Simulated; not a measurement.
# Ge: N on a Ge site, part 3 of 3

What does N on a Ge site do to the electrons of Ge (P6_3/mmc host)? The defect is relaxed in a supercell and its densities are compared with the perfect crystal's.

DFT PBE, scalar-relativistic, plane waves, PAW. Earlier steps stand in the parts before.

**6. Charge state +1 at the neutral geometry**

A uniform background compensates the charge; no finite-size correction is applied.

The input, input.yaml:

```yaml
crystal:
  lattice:
    - [-5.996379, 3.462011, 6.599378]
    - [5.996379, -3.462011, 6.599378]
    - [5.996379, 10.386033, -6.599378]
  atoms:
    - { symbol: "N", position: [0.6967428265, 0.3638700754, -1.09162e-05], spin: 0.2 }
    - { symbol: Ge, position: [0.1943034431, 0.8632991926, 0.0001023709] }
    - { symbol: Ge, position: [0.02484939, 0.2014495243, 0.1630386294] }
    - { symbol: Ge, position: [0.5317328691, 0.6914676221, 0.1585961492] }
    - { symbol: Ge, position: [0.3624154598, 0.0299380568, 0.3307840894] }
    - { symbol: Ge, position: [0.8640022008, 0.5269001728, 0.3250330852] }
    - { symbol: Ge, position: [0.6993693465, 0.8640404032, 0.4986556395] }
    - { symbol: Ge, position: [0.2007278674, 0.3654022224, 0.5013529917] }
    - { symbol: Ge, position: [0.0317442633, 0.6991138688, 0.6692357761] }
    - { symbol: Ge, position: [0.5389463622, 0.2020164333, 0.6751200051] }
    - { symbol: Ge, position: [0.3732886422, 0.5326618319, 0.8413647128] }
    - { symbol: Ge, position: [0.8618393911, 0.0383949863, 0.8369055269] }
    - { symbol: Ge, position: [0.1022850967, 0.4420173887, 7.7235e-05] }
    - { symbol: Ge, position: [0.6167816874, 0.960606142, 1.87631e-05] }
    - { symbol: Ge, position: [0.4545831269, 0.2835962565, 0.1621907712] }
    - { symbol: Ge, position: [0.938761717, 0.7711585506, 0.163167785] }
    - { symbol: Ge, position: [0.7811990638, 0.114683928, 0.3335621695] }
    - { symbol: Ge, position: [0.283767236, 0.615227792, 0.332429743] }
    - { symbol: Ge, position: [0.1166702643, 0.9492727177, 0.5014537983] }
    - { symbol: Ge, position: [0.6152487157, 0.4477756838, 0.4985660383] }
    - { symbol: Ge, position: [0.447716926, 0.7811722472, 0.666532171] }
    - { symbol: Ge, position: [0.9513659435, 0.2828727, 0.6676631578] }
    - { symbol: Ge, position: [0.7755719625, 0.6080337339, 0.8368520904] }
    - { symbol: Ge, position: [0.2925540961, 0.1214066488, 0.8379336941] }
    - { symbol: Ge, position: [0.3812731199, 0.0483281762, 8.03744e-05] }
    - { symbol: Ge, position: [0.8597329501, 0.5267352079, 6.1206e-06], spin: 0.2 }
    - { symbol: Ge, position: [0.7163607483, 0.888030242, 0.1641479201] }
    - { symbol: Ge, position: [0.2226039274, 0.383680394, 0.166863854] }
    - { symbol: Ge, position: [0.0544027927, 0.7192461318, 0.3339392654] }
    - { symbol: Ge, position: [0.5510377789, 0.2189090385, 0.3304187993] }
    - { symbol: Ge, position: [0.3863815811, 0.5521411078, 0.4994670537] }
    - { symbol: Ge, position: [0.8868994973, 0.0527231046, 0.5006191835] }
    - { symbol: Ge, position: [0.7204418695, 0.3853600011, 0.6661341149] }
    - { symbol: Ge, position: [0.2206902691, 0.8885347452, 0.6695873137] }
    - { symbol: Ge, position: [0.0558832276, 0.2169553378, 0.8332543818] }
    - { symbol: Ge, position: [0.5522275532, 0.7238488191, 0.8359190714] }
    - { symbol: Ge, position: [0.7893967027, 0.1684240961, 6.63665e-05], spin: 0.2 }
    - { symbol: Ge, position: [0.2914425623, 0.6320542517, -7.70957e-05] }
    - { symbol: Ge, position: [0.1238595681, 0.9646734165, 0.1628062678] }
    - { symbol: Ge, position: [0.6433630692, 0.456553526, 0.1433220254], spin: 0.2 }
    - { symbol: Ge, position: [0.4715544838, 0.7983920668, 0.3291597753] }
    - { symbol: Ge, position: [0.9701715761, 0.3011653463, 0.3338261254] }
    - { symbol: Ge, position: [0.8024722875, 0.6326449938, 0.4956900345] }
    - { symbol: Ge, position: [0.3068997307, 0.1369743556, 0.504433289] }
    - { symbol: Ge, position: [0.1425508055, 0.4692348342, 0.6709611641] }
    - { symbol: Ge, position: [0.6363050558, 0.9673888171, 0.6661140603] }
    - { symbol: Ge, position: [0.5004726132, 0.3134944048, 0.8568157522], spin: 0.2 }
    - { symbol: Ge, position: [0.9611933305, 0.8018496961, 0.8372926626] }
magnetization:
  spin_polarized: true
total_charge: 1
basis:
  ecutwfc: 420
  fft_grid_basis: typed
kpoints:
  mp_grid: { grid: [2, 2, 2] }
hamiltonian:
  xc: pbe
  pseudopotentials: { kind: paw }
scf:
  occupations: { method: gaussian, width: 0.05 }
output:
  forces: true
  stress: false
  eigenvalues: true
  bader: true
  write_density: true
  volumetric_format: npy
  populations: true
```

On the command line:

```sh
$ dft run input.yaml --threads 8 --pin off --max-ram 16384MiB --backend cpu --events-out ev --progress --plain --runs-dir out
```

Log:

```text
Warning: RAYON_NUM_THREADS=8 ignored (pool sized by the plan → 8); use --threads N
Engine: dft, x86_64-unknown-linux-gnu
Pseudopotentials: kind: paw
Pseudopotential: N, paw, valence charge 5, recommended cutoff 420 eV (normal), N.paw
Pseudopotential: Ge, paw, valence charge 14, recommended cutoff 420 eV (normal), Ge.paw
Functional definition: PBE
  parameter kappa = 0.804
  parameter beta = 0.06672455060314922
  exchange = pbe_x(kappa = kappa, mu = beta*pi^2/3)
  correlation = pbe_c(beta = beta)
Crystal: 48 atoms, lattice volume = 1096.000 Å³
Basis set: ecut = 420 eV, 21365 PW (Γ), exchange–correlation on 128×128×192 points (8 copies of the dense FFT grid, shifted against one another)
Bands: 398, of which v1, the nominal top of the filled ones, is band 331 counted from 1 (330 counted from 0)
Symmetry: 1 space group operations
Space group: P1 (ITA 1), of the structure as read, at distance tolerance 1.0e-4 Å
Magnetic group: BNS 1.1 (UNI 1), of the structure as read, at distance tolerance 1.0e-4 Å
k-points: 8
Non-local potential: N, projectors of the file, l = 0: 2, l = 1: 2, l = 2: 1
Non-local potential: Ge, projectors of the file, l = 0: 2, l = 1: 2, l = 2: 3, l = 3: 1
PAW form: soft (Blöchl's): semilocal exchange-correlation on the pseudo side does not see the compensation charge
PAW one-centre angular grid: N, 110 points (default); XC on 64 Gauss nodes
PAW one-centre angular grid: Ge, 590 points (default); XC on 64 Gauss nodes
Initial density: superposition of atomic densities (chi_scale 0.1, normalization cell, long waves kept (reshape's long-wave potential 0.37 eV rms))
Starting moments: Σ|m| = 1 μB on 5 of 48 sites
Initial wavefunctions: pseudopotential atomic-orbital guess
Functional: x = pbe(κ = 0.804, μ = 0.2195149727645171), c = pbe(β = 0.06672455060314922)
SCF iter   1: F=—  HF=-202258.564404 eV  |F-HF|=—  |Δ(HF+E_count)|=         —  Δρ=2.05e-2 (↑2.05e-2 ↓2.05e-2)  dr2=3.48e1  dr2_m=3.24e-1  M=0.022 μB ∫|m|=0.146 μB  β_m=0.30  ethr=3.10e-3  ⟨swp⟩=6.0  Hψ=22455  notcnv=0
preconditioner: auto → Resta (q_TF=auto, 2.508 Å⁻¹)  ε∞=2.7  [insulator: Δε(μ)=0.070 eV  Ē_g=22.421 eV  σ=0.050 eV  W_gap=0.68  n_scr=300 (ndim 8)  ℏωp=28.9 eV  f_vac=0.008  D(μ)=3.14/eV (n_scr^D=10)  ε∞_Penn≈2.7]
spin=Collinear: Resta preconditioning applied to the charge; magnetization (m = ρ↑ − ρ↓) channel mixes plain (no charge-response kernel on spin).
SCF iter   2: F=—  HF=-202254.710008 eV  |F-HF|=—  |Δ(HF+E_count)|=    3.85e0  Δρ=1.49e-2 (↑1.38e-2 ↓1.49e-2)  dr2=7.99e0  dr2_m=1.63e-1  M=0.062 μB ∫|m|=0.111 μB  β_m=0.30  ethr=3.10e-3  ⟨swp⟩=2.9  Hψ=9035  notcnv=0  defer=968
SCF iter   3: F=—  HF=-202253.894297 eV  |F-HF|=—  |Δ(HF+E_count)|=   8.16e-1  Δρ=1.00e-2 (↑9.43e-3 ↓1.00e-2)  dr2=3.63e0  dr2_m=8.14e-2  M=0.042 μB ∫|m|=0.085 μB  β_m=0.30  ethr=1.21e-3  ⟨swp⟩=2.0  Hψ=7270  notcnv=0  defer=968
[... 6 lines left out ...]
spin-set hold released at iteration 8 (site moments contracting): the magnetisation degrees of freedom join the quasi-Newton model from the next iteration; the mixer history was flushed
[... 4 lines left out ...]
SCF iter  13: F=—  HF=-202253.390064 eV  |F-HF|=—  |Δ(HF+E_count)|=   3.31e-6  Δρ=6.86e-6 (↑3.15e-6 ↓6.86e-6)  dr2=1.00e-6  dr2_m=1.85e-7  M=0.000 μB ∫|m|=0.001 μB  β_m=0.69  ethr=1.20e-9  ⟨swp⟩=2.0  Hψ=10708  notcnv=0  defer=960
SCF iter  14: F=—  HF=-202253.390065 eV  |F-HF|=—  |Δ(HF+E_count)|=   7.28e-7  Δρ=3.22e-6 (↑3.22e-6 ↓1.57e-6)  dr2=5.46e-7  dr2_m=8.56e-9  M=0.000 μB ∫|m|=0.000 μB  β_m=0.57  ethr=1.51e-10  ⟨swp⟩=2.0  Hψ=10388  notcnv=0  defer=960
SCF iter  15: F=-202253.390065 eV  HF=-202253.390065 eV  |F-HF|=5.03e-9  |Δ(HF+E_count)|=   2.30e-8  Δρ=4.97e-7 (↑4.97e-7 ↓4.33e-7)  dr2=1.32e-8  dr2_m=4.71e-10  M=-0.000 μB ∫|m|=0.000 μB  ethr=1.51e-11  ⟨swp⟩=8.9  Hψ=31539  notcnv=0
SCF 1 converged in 15 iterations: F = -202253.390065 eV  dr2 = 1.32e-8
[... 69 lines left out ...]
  atom  41  Ge    -0.05879000     0.04316030    -0.05978122
  atom  42  Ge     0.01358819    -0.00291135    -0.07138788
  atom  43  Ge    -0.04403379    -0.04706796    -0.05612160
  atom  44  Ge     0.02630742     0.05112655    -0.05413090
  atom  45  Ge    -0.07213415     0.01484657    -0.06230677
  atom  46  Ge     0.01577173    -0.00080821    -0.07304883
  atom  47  Ge    -0.08148214    -0.02970925    -0.04265954
  atom  48  Ge     0.01606971     0.05965095    -0.01783300
  max |Σ_I F_I| component: 1.12e-5 eV/Å
--- Band table (eV; the first three rows and the last of 16) ---
[... 4 lines left out ...]
--- Löwdin populations: 48 sites ---
  site symbol       q [e]    m [muB]
     0      N      5.6233     0.0000
     1     Ge     13.9639     0.0000
     2     Ge     13.9743     0.0000
     3     Ge     13.9760     0.0000
     4     Ge     13.9566    -0.0000
     5     Ge     13.9774     0.0000
     6     Ge     13.9622    -0.0000
     7     Ge     13.9624    -0.0000
     8     Ge     13.9567    -0.0000
     9     Ge     13.9774     0.0000
    10     Ge     13.9758     0.0000
    11     Ge     13.9746     0.0000
    12     Ge     13.9782     0.0000
    13     Ge     13.9767     0.0000
    14     Ge     13.9759     0.0000
    15     Ge     13.9787     0.0000
    16     Ge     13.9627     0.0000
    17     Ge     13.9626    -0.0000
    18     Ge     13.9617     0.0000
    19     Ge     13.9618     0.0000
    20     Ge     13.9627     0.0000
    21     Ge     13.9626    -0.0000
    22     Ge     13.9787     0.0000
    23     Ge     13.9761     0.0000
    24     Ge     13.9661     0.0000
    25     Ge     13.7276    -0.0000
    26     Ge     13.9620     0.0000
    27     Ge     13.9631     0.0000
    28     Ge     13.9643     0.0000
    29     Ge     13.9608     0.0000
    30     Ge     13.9608    -0.0000
    31     Ge     13.9607    -0.0000
    32     Ge     13.9643     0.0000
    33     Ge     13.9609     0.0000
    34     Ge     13.9633     0.0000
    35     Ge     13.9619     0.0000
    36     Ge     13.7273    -0.0000
    37     Ge     13.9588    -0.0000
    38     Ge     13.9498    -0.0000
    39     Ge     13.7283    -0.0000
    40     Ge     13.9569    -0.0000
    41     Ge     13.9647    -0.0000
    42     Ge     13.9571    -0.0000
    43     Ge     13.9572    -0.0000
    44     Ge     13.9568    -0.0000
    45     Ge     13.9647    -0.0000
    46     Ge     13.7273    -0.0000
    47     Ge     13.9501    -0.0000
  spilling = 0.001460 (of n_electrons = 662.000000)
--- Bader charges: 48 sites ---
  site symbol  charge [e]  shift [e]    m [muB]
     0      N     -1.2776     0.0041     0.0000
     1     Ge      0.0146     0.0001     0.0000
     2     Ge      0.0146     0.0000     0.0000
     3     Ge      0.0119     0.0000     0.0000
     4     Ge      0.0306     0.0000     0.0000
     5     Ge      0.0096     0.0000     0.0000
     6     Ge      0.0186     0.0000     0.0000
     7     Ge      0.0183     0.0000     0.0000
     8     Ge      0.0305     0.0000     0.0000
     9     Ge      0.0097     0.0000     0.0000
    10     Ge      0.0123     0.0000     0.0000
    11     Ge      0.0142     0.0000     0.0000
    12     Ge      0.0086     0.0000     0.0000
    13     Ge      0.0107     0.0000     0.0000
    14     Ge      0.0124     0.0001     0.0000
    15     Ge      0.0088     0.0001     0.0000
    16     Ge      0.0184     0.0000     0.0000
    17     Ge      0.0181     0.0000     0.0000
    18     Ge      0.0196     0.0000     0.0000
    19     Ge      0.0195     0.0000     0.0000
    20     Ge      0.0184     0.0000     0.0000
    21     Ge      0.0181     0.0000     0.0000
    22     Ge      0.0088     0.0001     0.0000
    23     Ge      0.0123     0.0000     0.0000
    24     Ge      0.0048     0.0000     0.0000
    25     Ge      0.3663     0.0010     0.0000
    26     Ge      0.0172     0.0000     0.0000
    27     Ge      0.0157     0.0000     0.0000
    28     Ge      0.0150     0.0000     0.0000
    29     Ge      0.0200     0.0000     0.0000
    30     Ge      0.0196     0.0000     0.0000
    31     Ge      0.0198     0.0000     0.0000
    32     Ge      0.0149     0.0000     0.0000
    33     Ge      0.0199     0.0000     0.0000
    34     Ge      0.0154     0.0000     0.0000
    35     Ge      0.0173     0.0000     0.0000
    36     Ge      0.3845     0.0014     0.0000
    37     Ge      0.0202     0.0000     0.0000
    38     Ge      0.0342     0.0000     0.0000
    39     Ge      0.3840     0.0013     0.0000
    40     Ge      0.0256     0.0000     0.0000
    41     Ge      0.0130     0.0000     0.0000
    42     Ge      0.0265     0.0000     0.0000
    43     Ge      0.0265     0.0000     0.0000
    44     Ge      0.0258     0.0000     0.0000
    45     Ge      0.0130     0.0000     0.0000
    46     Ge      0.3858     0.0014     0.0000
    47     Ge      0.0339     0.0000     0.0000
  estimated error of the sums over rays = 6.3e-4 e
```

Run time: 4.7 min. Hardware: 8 threads of AMD EPYC 7R43 (Zen 3), shared host; peak memory 12 GiB.

Change of density from the neutral defect, for each electron.

Change of density from the neutral defect, for each electron in a lattice plane of the grid's cell (edges 9.57 and 9.57 Å, at 0.000 of the third edge), which holds N and Ge.

Ten even steps from ' ' (-18.12 × 10⁻³ e/Å³) to '@' (4.17 × 10⁻³ e/Å³):
```
%%%%########################%%@@################
%%############################################%%
%%######%%%%########################%%########%%
##################################%%%%%%########
##################################%%%%%%########
##################################%%%%%%####****
**####%%######%%####################%%%%%%##****
****##%%%%**##@@########################%%##**++
****##%%%%##****####%%############**++++%%**##**
##**##%%%%##**####%%%%##############**==@@@@%%%%
####@@############%%##########%%%%%%@@##++++##%%
####%%##########%%%%######**##%%==..##@@##**####
##############%%%%%%########%%%%%%  ==%%########
##############%%%%%%##########%%%%%%%%%%##**####
##%%############%%%%################**++**######
################################**++**@@%%%%%%%%
####################################%%++##%%####
################################%%%%%%####****##
##################@@%%**##########%%####******##
##%%##################**################**######
```
Columns run along the first of these edges and rows up along the second, over one cell in 24 and 20 even steps from the bottom left corner. Atoms in the plane (fractional): N at (0.70, 0.36), Ge at (0.19, 0.86), Ge at (0.10, 0.44), Ge at (0.62, 0.96), Ge at (0.38, 0.05), Ge at (0.86, 0.53), Ge at (0.79, 0.17), Ge at (0.29, 0.63).

*Where does the charge come from or go?*

- The hole is spread through the supercell, as for a shallow or band-like state: about 10 % lies on the atoms within 3.2 Å of the site, which are 10 % of all atoms.
- Neither charge state has a moment in this calculation.

**7. Summary of results**

What follows sums up all 3 parts.

```
                                quantity                                    value
gap of the perfect supercell on its mesh                                  0.12 eV
                          neutral defect  moment 0.00 μB, largest force 0.06 eV/Å
                               charge +1  moment 0.00 μB, largest force 0.15 eV/Å
```

In words: The state is partly localised: about 30 % lies on the atoms within 3.2 Å of the site, which are 10 % of all atoms; the largest shares are on four Ge atoms 2.1 Å from the site (25 % together) and the N atom at the site (under 10 %). Its character is Ge 4p (75 %) and Ge 4s (20 %). The hole is spread through the supercell, as for a shallow or band-like state: about 10 % lies on the atoms within 3.2 Å of the site, which are 10 % of all atoms. Neither charge state has a moment in this calculation. In a cell this small the defect feels its images, so levels broaden into bands. A semilocal functional narrows the host's gap and tends to spread defect states.
